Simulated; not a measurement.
# H₂ on a Ti(100) slab cut from the P6_3/mmc phase: a line through a two-coordinate scan

How does the energy of H₂ on a Ti(100) slab cut from the P6_3/mmc phase (12 atoms of substrate and one adsorbate in a 2 × 1 cell) vary with height of the H2 axis above the plane of Ti11, at distance H13-H14 = 0.750 Å?

Program: an electronic-structure code. Level of theory: DFT PBE, scalar-relativistic, plane waves, PAW. These are calculated values, not measurements.

7 further runs of the same task are left out: 7 set aside as unsound or not needed.

**1. The system as given**

Symmetry: Pm, No. 6, monoclinic system. The conventional cell has a = 4.651 Å, b = 5.877 Å, c = 23.785 Å, α = 90.00°, β = 90.00°, γ = 90.00°. Around Ti (site symmetry m) lie 8 Ti at 2.88 to 2.94 Å. Ti (site symmetry 1) is surrounded by 10 Ti at 2.88 to 2.94 Å. Around Ti (site symmetry 1) lie 12 Ti at 2.85 to 2.94 Å. Ti (site symmetry m) is surrounded by 12 Ti at 2.83 to 2.94 Å and 2 H at 2.99 Å. Ti (site symmetry m) has 12 Ti at 2.83 to 2.94 Å as nearest neighbours. Ti (site symmetry m) has 2 H at 2.03 Å as nearest neighbours. Ti (site symmetry m) is surrounded by 10 Ti at 2.83 to 2.94 Å and 2 H at 3.25 Å. Only part of the 10 independent sites is listed.

Coordinates:

```
Ti H
1.0
     5.87692    0.00000    0.00000
     0.00000    4.65063    0.00000
     0.00000    0.00000   23.78478
Ti H
12 2
Direct
  0.00000 0.75000 0.16817
  0.50000 0.75000 0.16817
  0.25000 0.25000 0.20384
  0.75000 0.25000 0.20384
  0.25000 0.75000 0.27517
  0.75000 0.75000 0.27517
  0.00000 0.25000 0.30976
  0.50000 0.25000 0.30976
  0.00000 0.75000 0.37771
  0.50000 0.75000 0.37771
  0.25000 0.25000 0.41139
  0.75000 0.25000 0.41139
  0.93619 0.08333 0.43031
  0.06381 0.08333 0.43031
```

This is the geometry of the first run shown, built on a cell relaxed beforehand with the same method.

**2. The scan**

Atoms count from 1 in the order of the input.

H2 lies flat over one site of a rigid substrate while its bond length and height are varied.

- distance H13-H14: 8 values from 0.650 to 2.650 Å
- height of the H2 axis above the plane of Ti11: 9 values from 0.45 to 3.60 Å

Nothing else is relaxed. Points are written as (first, second).

**3. The run at (0.750 Å, 0.45 Å)**

The cell repeats along c, and a dipole correction in the vacuum removes the field between the copies.

input.yaml

```yaml
crystal:
  lattice:
    - [5.8769161223, 0.0, 0.0]
    - [0.0, 4.6506340147, 0.0]
    - [0.0, 0.0, 23.7847847679]
  atoms:
    - { symbol: Ti, position: [0.0, 0.75, 0.1681747402] }
    - { symbol: Ti, position: [0.5, 0.75, 0.1681747402] }
    - { symbol: Ti, position: [0.25, 0.25, 0.2038387071] }
    - { symbol: Ti, position: [0.75, 0.25, 0.2038387071] }
    - { symbol: Ti, position: [0.25, 0.75, 0.2751666409] }
    - { symbol: Ti, position: [0.75, 0.75, 0.2751666409] }
    - { symbol: Ti, position: [0.0, 0.25, 0.3097550702] }
    - { symbol: Ti, position: [0.5, 0.25, 0.3097550702] }
    - { symbol: Ti, position: [0.0, 0.75, 0.3777137495] }
    - { symbol: Ti, position: [0.5, 0.75, 0.3777137495] }
    - { symbol: Ti, position: [0.25, 0.25, 0.4113884092] }
    - { symbol: Ti, position: [0.75, 0.25, 0.4113884092] }
    - { symbol: H, position: [-0.063808976, 0.0833333333, 0.4303080674] }
    - { symbol: H, position: [0.063808976, 0.0833333333, 0.4303080674] }
basis:
  ecutwfc: 420
kpoints:
  mp_grid: { grid: [5, 6, 1] }
hamiltonian:
  xc: pbe
scf:
  occupations: { method: gaussian, width: 0.1 }
output:
  forces: true
  eigenvalues: true
efield:
  axis: 3
  dipole_correction: true
  ramp_width: 0.04
```

Run with:

```sh
dft run input.yaml --threads 4 --pin off --max-ram 12288MiB --backend cpu --events-out ev --progress --plain --runs-dir out
```

Standard output, shortened:

```text
Warning: RAYON_NUM_THREADS=4 ignored (pool sized by the plan → 4); use --threads N
[...]
Pseudopotentials: kind: paw
Pseudopotential: Ti, paw, valence charge 12, recommended cutoff 420 eV (normal), Ti.paw
Pseudopotential: H, paw, valence charge 1, recommended cutoff 420 eV (normal), H.paw
Functional definition: PBE
[...]
Crystal: 14 atoms, lattice volume = 650.071 Å³
Basis set: ecut = 420 eV, 12723 PW (Γ), exchange–correlation on 80×64×320 points (8 copies of the dense FFT grid, shifted against one another)
Bands: 88, of which v1, the nominal top of the filled ones, is band 73 counted from 1 (72 counted from 0)
Symmetry: 2 space group operations
Space group: Pm (ITA 6), of the structure as read, at distance tolerance 8.7e-5 Å
k-points: 12 of 30 (time reversal used)
[...]
SCF iter   1: F=—  HF=-30017.739234 eV  |F-HF|=—  |Δ(HF+E_count)|=         —  Δρ=1.05e-2  dr2=3.14e0  ethr=1.77e-3  p=0.027 e·Å  D=7.41e-3 V/Å  ΔV_dip=-0.18 eV  dr2_dipole=6.76e-1  V_vac-E_F(+/−)=3.54/3.72 eV  ⟨swp⟩=9.6  Hψ=5083  notcnv=0
[...]
SCF iter  10: F=-30017.650269 eV  HF=-30017.650268 eV  |F-HF|=8.55e-8  |Δ(HF+E_count)|=   3.07e-7  Δρ=1.90e-6  dr2=2.10e-8  ethr=6.85e-11  p=-0.013 e·Å  D=-3.72e-3 V/Å  ΔV_dip=0.09 eV  dr2_dipole=1.98e-11  V_vac-E_F(+/−)=3.84/3.75 eV  ⟨swp⟩=15.6  Hψ=4192  notcnv=0
[...]
SCF converged after 10 iterations
Free energy (F): -30017.650269 eV
[...]
E sigma→0 (E₀):  -30017.596185 eV
Entropy (-TS):   -0.108167 eV (-7.726 meV/atom)
Fermi energy:    1.863765 eV
Dipole field:    D = -0.003719 V/Å  (p = -0.013360 e·Å, saw-weighted, corrected)
Work function:   Φ+ = 3.8381 eV   Φ− = 3.7497 eV
Levels:          The Fermi level and band energies are counted from a zero that moves with the ramp; work functions are not
[...]
--- Forces (eV/Å), atoms counted from 1 ---
  atom   1  Ti     0.00000000    -0.02170811     0.30352078
  atom   2  Ti     0.00000000     0.00221897     0.29515671
  atom   3  Ti    -0.00849755     0.00882519     0.05322915
  atom   4  Ti     0.00849755     0.00882519     0.05322915
  atom   5  Ti    -0.00120566    -0.07339689    -0.33869444
  atom   6  Ti     0.00120566    -0.07339689    -0.33869444
  atom   7  Ti    -0.00000000     0.11104762    -0.20823281
  atom   8  Ti    -0.00000000     0.06447588    -0.02261878
[...]
--- Band table (eV; the first three rows and the last of 12) ---
[...]
```

It took 19 s on 4 threads of Arm Neoverse V1, shared host; peak memory 1.5 GiB.

From the log: work function 3.84 eV (top face), 3.75 eV (bottom face); dipole along +c -0.013 e·Å per cell.

**4. The run at (0.750 Å, 0.77 Å)**

Changes to input.yaml since step 3:

```diff
@@ -18,4 +18,4 @@
     - { symbol: Ti, position: [0.75, 0.25, 0.4113884092] }
-    - { symbol: H, position: [-0.063808976, 0.0833333333, 0.4303080674] }
-    - { symbol: H, position: [0.063808976, 0.0833333333, 0.4303080674] }
+    - { symbol: H, position: [-0.063808976, 0.0833333333, 0.4437620467] }
+    - { symbol: H, position: [0.063808976, 0.0833333333, 0.4437620467] }
 basis:
```

Run with:

```sh
dft run input.yaml --threads 4 --pin off --max-ram 12288MiB --backend cpu --events-out ev --progress --plain --runs-dir out
```

Standard output, shortened:

```text
[...]
SCF converged after 10 iterations
Free energy (F): -30018.953991 eV
[...]
E sigma→0 (E₀):  -30018.902479 eV
Entropy (-TS):   -0.103025 eV (-7.359 meV/atom)
Fermi energy:    1.894518 eV
Dipole field:    D = -0.001107 V/Å  (p = -0.003978 e·Å, saw-weighted, corrected)
Work function:   Φ+ = 3.7733 eV   Φ− = 3.7469 eV
Levels:          The Fermi level and band energies are counted from a zero that moves with the ramp; work functions are not
[...]
--- Forces (eV/Å), atoms counted from 1 ---
  atom   1  Ti     0.00000000    -0.02696148     0.30556515
  atom   2  Ti     0.00000000     0.00958448     0.29543089
  atom   3  Ti    -0.00901040     0.00174814     0.05149915
  atom   4  Ti     0.00901040     0.00174814     0.05149915
  atom   5  Ti     0.00381887    -0.05306875    -0.38120538
  atom   6  Ti    -0.00381887    -0.05306875    -0.38120538
  atom   7  Ti    -0.00000000     0.04537061    -0.08722472
  atom   8  Ti     0.00000000     0.08128733     0.08034339
[...]
--- Band table (eV; the first three rows and the last of 12) ---
[...]
```

It took 20 s on 4 threads of Arm Neoverse V1, shared host; peak memory 1.5 GiB.

From the log: work function 3.77 eV (top face), 3.75 eV (bottom face).

**5. Point (0.750 Å, 1.09 Å)**

Changes to input.yaml since step 4:

```diff
@@ -18,4 +18,4 @@
     - { symbol: Ti, position: [0.75, 0.25, 0.4113884092] }
-    - { symbol: H, position: [-0.063808976, 0.0833333333, 0.4437620467] }
-    - { symbol: H, position: [0.063808976, 0.0833333333, 0.4437620467] }
+    - { symbol: H, position: [-0.063808976, 0.0833333333, 0.4572160259] }
+    - { symbol: H, position: [0.063808976, 0.0833333333, 0.4572160259] }
 basis:
```

Run with:

```sh
dft run input.yaml --threads 4 --pin off --max-ram 12288MiB --backend cpu --events-out ev --progress --plain --runs-dir out
```

Standard output, shortened:

```text
Warning: RAYON_NUM_THREADS=4 ignored (pool sized by the plan → 4); use --threads N
[...]
[... 4 set-up lines as earlier in the session ...]
[...]
Crystal: 14 atoms, lattice volume = 650.071 Å³
Basis set: ecut = 420 eV, 12723 PW (Γ), exchange–correlation on 80×64×320 points (8 copies of the dense FFT grid, shifted against one another)
Bands: 88, of which v1, the nominal top of the filled ones, is band 73 counted from 1 (72 counted from 0)
[... 2 set-up lines as earlier in the session ...]
k-points: 12 of 30 (time reversal used)
[...]
SCF converged after 10 iterations
Free energy (F): -30019.897874 eV
[...]
E sigma→0 (E₀):  -30019.842827 eV
Entropy (-TS):   -0.110094 eV (-7.864 meV/atom)
Fermi energy:    1.916653 eV
Dipole field:    D = 0.000436 V/Å  (p = 0.001566 e·Å, saw-weighted, corrected)
Work function:   Φ+ = 3.7349 eV   Φ− = 3.7452 eV
Levels:          The Fermi level and band energies are counted from a zero that moves with the ramp; work functions are not
[...]
--- Forces (eV/Å), atoms counted from 1 ---
  atom   1  Ti     0.00000000    -0.02239891     0.31335057
  atom   2  Ti     0.00000000     0.00816992     0.30404279
  atom   3  Ti    -0.00752847    -0.00268680     0.05850439
  atom   4  Ti     0.00752847    -0.00268680     0.05850439
  atom   5  Ti     0.01635021    -0.02228492    -0.40965490
  atom   6  Ti    -0.01635021    -0.02228492    -0.40965490
  atom   7  Ti    -0.00000000     0.04122404    -0.05499526
  atom   8  Ti     0.00000000     0.04792797     0.10664799
[...]
--- Band table (eV; the first three rows and the last of 12) ---
[...]
```

It took 19 s on 4 threads of Arm Neoverse V1, shared host; peak memory 1.5 GiB.

This gives work function 3.73 eV.

**6. The run at (0.750 Å, 1.73 Å)**

Changes to input.yaml since step 5:

```diff
@@ -18,4 +18,4 @@
     - { symbol: Ti, position: [0.75, 0.25, 0.4113884092] }
-    - { symbol: H, position: [-0.063808976, 0.0833333333, 0.4572160259] }
-    - { symbol: H, position: [0.063808976, 0.0833333333, 0.4572160259] }
+    - { symbol: H, position: [-0.063808976, 0.0833333333, 0.4841239843] }
+    - { symbol: H, position: [0.063808976, 0.0833333333, 0.4841239843] }
 basis:
```

Run with:

```sh
dft run input.yaml --threads 4 --pin off --max-ram 12288MiB --backend cpu --events-out ev --progress --plain --runs-dir out
```

Standard output, shortened:

```text
Warning: RAYON_NUM_THREADS=4 ignored (pool sized by the plan → 4); use --threads N
[...]
[... 4 set-up lines as earlier in the session ...]
[...]
Crystal: 14 atoms, lattice volume = 650.071 Å³
Basis set: ecut = 420 eV, 12723 PW (Γ), exchange–correlation on 80×64×320 points (8 copies of the dense FFT grid, shifted against one another)
Bands: 88, of which v1, the nominal top of the filled ones, is band 73 counted from 1 (72 counted from 0)
[... 2 set-up lines as earlier in the session ...]
k-points: 12 of 30 (time reversal used)
[...]
SCF converged after 10 iterations
Free energy (F): -30020.657564 eV
[...]
E sigma→0 (E₀):  -30020.603353 eV
Entropy (-TS):   -0.108424 eV (-7.745 meV/atom)
Fermi energy:    1.994274 eV
Dipole field:    D = 0.008528 V/Å  (p = 0.030635 e·Å, saw-weighted, corrected)
Work function:   Φ+ = 3.5429 eV   Φ− = 3.7457 eV
Levels:          The Fermi level and band energies are counted from a zero that moves with the ramp; work functions are not
[...]
--- Forces (eV/Å), atoms counted from 1 ---
  atom   1  Ti     0.00000000    -0.01080097     0.32640871
  atom   2  Ti     0.00000000    -0.00277244     0.31843263
  atom   3  Ti    -0.00579704    -0.00336818     0.07835488
  atom   4  Ti     0.00579704    -0.00336818     0.07835488
  atom   5  Ti     0.03150392    -0.00960518    -0.41175806
  atom   6  Ti    -0.03150392    -0.00960518    -0.41175806
  atom   7  Ti    -0.00000000     0.07868298    -0.01948136
  atom   8  Ti     0.00000000    -0.02587603    -0.03546447
[...]
--- Band table (eV; the first three rows and the last of 12) ---
[...]
```

Run time: 19 s. Hardware: 4 threads of Arm Neoverse V1, shared host; peak memory 1.5 GiB.

From the log: work function 3.54 eV (top face), 3.75 eV (bottom face); dipole along +c 0.031 e·Å per cell.

**7. The run at (0.750 Å, 2.05 Å)**

Changes to input.yaml since step 6:

```diff
@@ -18,4 +18,4 @@
     - { symbol: Ti, position: [0.75, 0.25, 0.4113884092] }
-    - { symbol: H, position: [-0.063808976, 0.0833333333, 0.4841239843] }
-    - { symbol: H, position: [0.063808976, 0.0833333333, 0.4841239843] }
+    - { symbol: H, position: [-0.063808976, 0.0833333333, 0.4975779635] }
+    - { symbol: H, position: [0.063808976, 0.0833333333, 0.4975779635] }
 basis:
```

Run with:

```sh
dft run input.yaml --threads 4 --pin off --max-ram 12288MiB --backend cpu --events-out ev --progress --plain --runs-dir out
```

Standard output, shortened:

```text
[...]
SCF converged after 10 iterations
Free energy (F): -30020.752785 eV
[...]
E sigma→0 (E₀):  -30020.699835 eV
Entropy (-TS):   -0.105901 eV (-7.564 meV/atom)
Fermi energy:    2.032636 eV
Dipole field:    D = 0.012978 V/Å  (p = 0.046624 e·Å, saw-weighted, corrected)
Work function:   Φ+ = 3.4371 eV   Φ− = 3.7458 eV
Levels:          The Fermi level and band energies are counted from a zero that moves with the ramp; work functions are not
[...]
--- Forces (eV/Å), atoms counted from 1 ---
  atom   1  Ti     0.00000000    -0.00734351     0.33001459
  atom   2  Ti     0.00000000    -0.00299860     0.32198836
  atom   3  Ti    -0.00421849    -0.00232947     0.08350366
  atom   4  Ti     0.00421849    -0.00232947     0.08350366
  atom   5  Ti     0.02286122    -0.01202194    -0.40670919
  atom   6  Ti    -0.02286122    -0.01202194    -0.40670919
  atom   7  Ti    -0.00000000     0.06749092    -0.02695712
  atom   8  Ti    -0.00000000    -0.02547050    -0.07791017
[...]
--- Band table (eV; the first three rows and the last of 12) ---
[...]
```

It took 21 s on 4 threads of Arm Neoverse V1, shared host; peak memory 1.5 GiB.

Read from this run: work function 3.44 eV (top face), 3.75 eV (bottom face); dipole along +c 0.047 e·Å per cell.

**8. The run at (0.750 Å, 2.60 Å)**

Changes to input.yaml since step 7:

```diff
@@ -18,4 +18,4 @@
     - { symbol: Ti, position: [0.75, 0.25, 0.4113884092] }
-    - { symbol: H, position: [-0.063808976, 0.0833333333, 0.4975779635] }
-    - { symbol: H, position: [0.063808976, 0.0833333333, 0.4975779635] }
+    - { symbol: H, position: [-0.063808976, 0.0833333333, 0.5207019903] }
+    - { symbol: H, position: [0.063808976, 0.0833333333, 0.5207019903] }
 basis:
```

Run with:

```sh
dft run input.yaml --threads 4 --pin off --max-ram 12288MiB --backend cpu --events-out ev --progress --plain --runs-dir out
```

Standard output, shortened:

```text
[...]
SCF converged after 9 iterations
Free energy (F): -30020.824282 eV
[...]
E sigma→0 (E₀):  -30020.770683 eV
Entropy (-TS):   -0.107198 eV (-7.657 meV/atom)
Fermi energy:    2.022733 eV
Dipole field:    D = 0.011920 V/Å  (p = 0.042823 e·Å, saw-weighted, corrected)
Work function:   Φ+ = 3.4629 eV   Φ− = 3.7465 eV
Levels:          The Fermi level and band energies are counted from a zero that moves with the ramp; work functions are not
[...]
--- Forces (eV/Å), atoms counted from 1 ---
  atom   1  Ti     0.00000000    -0.00321107     0.33294545
  atom   2  Ti     0.00000000    -0.00148259     0.32623389
  atom   3  Ti    -0.00229421    -0.00100197     0.08558687
  atom   4  Ti     0.00229421    -0.00100197     0.08558687
  atom   5  Ti     0.00521765    -0.00805219    -0.39744251
  atom   6  Ti    -0.00521765    -0.00805219    -0.39744251
  atom   7  Ti    -0.00000000     0.03578683    -0.04188826
  atom   8  Ti    -0.00000000    -0.01505079    -0.08546522
[...]
--- Band table (eV; the first three rows and the last of 12) ---
[...]
```

It took 18 s on 4 threads of Arm Neoverse V1, shared host; peak memory 1.5 GiB.

This gives work function 3.46 eV (top face), 3.75 eV (bottom face); dipole along +c 0.043 e·Å per cell.

**9. Point (0.750 Å, 3.00 Å)**

Changes to input.yaml since step 8:

```diff
@@ -18,4 +18,4 @@
     - { symbol: Ti, position: [0.75, 0.25, 0.4113884092] }
-    - { symbol: H, position: [-0.063808976, 0.0833333333, 0.5207019903] }
-    - { symbol: H, position: [0.063808976, 0.0833333333, 0.5207019903] }
+    - { symbol: H, position: [-0.063808976, 0.0833333333, 0.5375194643] }
+    - { symbol: H, position: [0.063808976, 0.0833333333, 0.5375194643] }
 basis:
```

Run with:

```sh
dft run input.yaml --threads 4 --pin off --max-ram 12288MiB --backend cpu --events-out ev --progress --plain --runs-dir out
```

Standard output, shortened:

```text
[...]
SCF converged after 9 iterations
Free energy (F): -30020.859180 eV
[...]
E sigma→0 (E₀):  -30020.804600 eV
Entropy (-TS):   -0.109160 eV (-7.797 meV/atom)
Fermi energy:    1.972321 eV
Dipole field:    D = 0.006299 V/Å  (p = 0.022630 e·Å, saw-weighted, corrected)
Work function:   Φ+ = 3.5976 eV   Φ− = 3.7474 eV
Levels:          The Fermi level and band energies are counted from a zero that moves with the ramp; work functions are not
[...]
--- Forces (eV/Å), atoms counted from 1 ---
  atom   1  Ti     0.00000000    -0.00148078     0.33068385
  atom   2  Ti     0.00000000    -0.00063085     0.32703207
  atom   3  Ti    -0.00095347    -0.00054518     0.08276824
  atom   4  Ti     0.00095347    -0.00054518     0.08276824
  atom   5  Ti     0.00101320    -0.00410751    -0.39422815
  atom   6  Ti    -0.00101320    -0.00410751    -0.39422815
  atom   7  Ti    -0.00000000     0.01703148    -0.03697466
  atom   8  Ti    -0.00000000    -0.00709546    -0.06070897
[...]
--- Band table (eV; the first three rows and the last of 12) ---
[...]
```

It took 19 s on 4 threads of Arm Neoverse V1, shared host; peak memory 1.5 GiB.

From the log: work function 3.60 eV (top face), 3.75 eV (bottom face); dipole along +c 0.023 e·Å per cell.

**10. Point (0.750 Å, 3.60 Å)**

Changes to input.yaml since step 9:

```diff
@@ -18,4 +18,4 @@
     - { symbol: Ti, position: [0.75, 0.25, 0.4113884092] }
-    - { symbol: H, position: [-0.063808976, 0.0833333333, 0.5375194643] }
-    - { symbol: H, position: [0.063808976, 0.0833333333, 0.5375194643] }
+    - { symbol: H, position: [-0.063808976, 0.0833333333, 0.5627456754] }
+    - { symbol: H, position: [0.063808976, 0.0833333333, 0.5627456754] }
 basis:
```

Run with:

```sh
dft run input.yaml --threads 4 --pin off --max-ram 12288MiB --backend cpu --events-out ev --progress --plain --runs-dir out
```

Standard output, shortened:

```text
[...]
SCF converged after 9 iterations
Free energy (F): -30020.884786 eV
[...]
E sigma→0 (E₀):  -30020.829913 eV
Entropy (-TS):   -0.109744 eV (-7.839 meV/atom)
Fermi energy:    1.908128 eV
Dipole field:    D = -0.000853 V/Å  (p = -0.003063 e·Å, saw-weighted, corrected)
Work function:   Φ+ = 3.7686 eV   Φ− = 3.7483 eV
Levels:          The Fermi level and band energies are counted from a zero that moves with the ramp; work functions are not
[...]
--- Forces (eV/Å), atoms counted from 1 ---
  atom   1  Ti     0.00000000    -0.00037087     0.32805436
  atom   2  Ti     0.00000000    -0.00015418     0.32683297
  atom   3  Ti    -0.00021619    -0.00017370     0.07838770
  atom   4  Ti     0.00021619    -0.00017370     0.07838770
  atom   5  Ti    -0.00018662    -0.00110591    -0.39438279
  atom   6  Ti     0.00018662    -0.00110591    -0.39438279
  atom   7  Ti    -0.00000000     0.00444368    -0.02382367
  atom   8  Ti    -0.00000000    -0.00189568    -0.03238526
[...]
--- Band table (eV; the first three rows and the last of 12) ---
[...]
```

It took 18 s on 4 threads of Arm Neoverse V1, shared host; peak memory 1.5 GiB.

This gives work function 3.77 eV (top face), 3.75 eV (bottom face).

**11. What came out**

```
height of the H2 axis above the plane of Ti11 (Å)  step  energy (eV)  slope (eV per Å)  work function of the top face (eV)  dipole moment (e·Å)
                                             0.45     3         3.23             −4.15                                3.84               −0.013
                                             0.77     4         1.93             −3.67                                3.77               −0.004
                                             1.09     5         0.99             −2.23                                3.73                0.002
                                             1.41     –         0.46             −1.11                                3.67                0.011
                                             1.73     6         0.23             −0.45                                3.54                0.031
                                             2.05     7         0.13             −0.19                                3.44                0.047
                                             2.60     8         0.06             −0.10                                3.46                0.043
                                             3.00     9        0.026             −0.07                                3.60                0.023
                                             3.60    10         0.00             −0.02                                3.77               −0.003
```

Energies count from the lowest point of the line. Rows without a step come from runs not printed here or follow by symmetry. Slopes come from the forces (and the stress, where the cell changes), not from differences of energies.

What this shows: Along this line the energy keeps falling to 3.60 Å, the edge of the range. The highest point computed, at 0.45 Å, lies 3.23 eV above the lowest. This is one cut through a surface in two coordinates; it holds the lowest point sampled, which need not be a minimum. The runs have no spin polarisation; an open-shell atom or a torn bond's fragment regains its moment more than about 2.3 Å from its partners, so points where that holds lie too high, by up to some tenths of an eV; an intact closed-shell molecule is not affected.
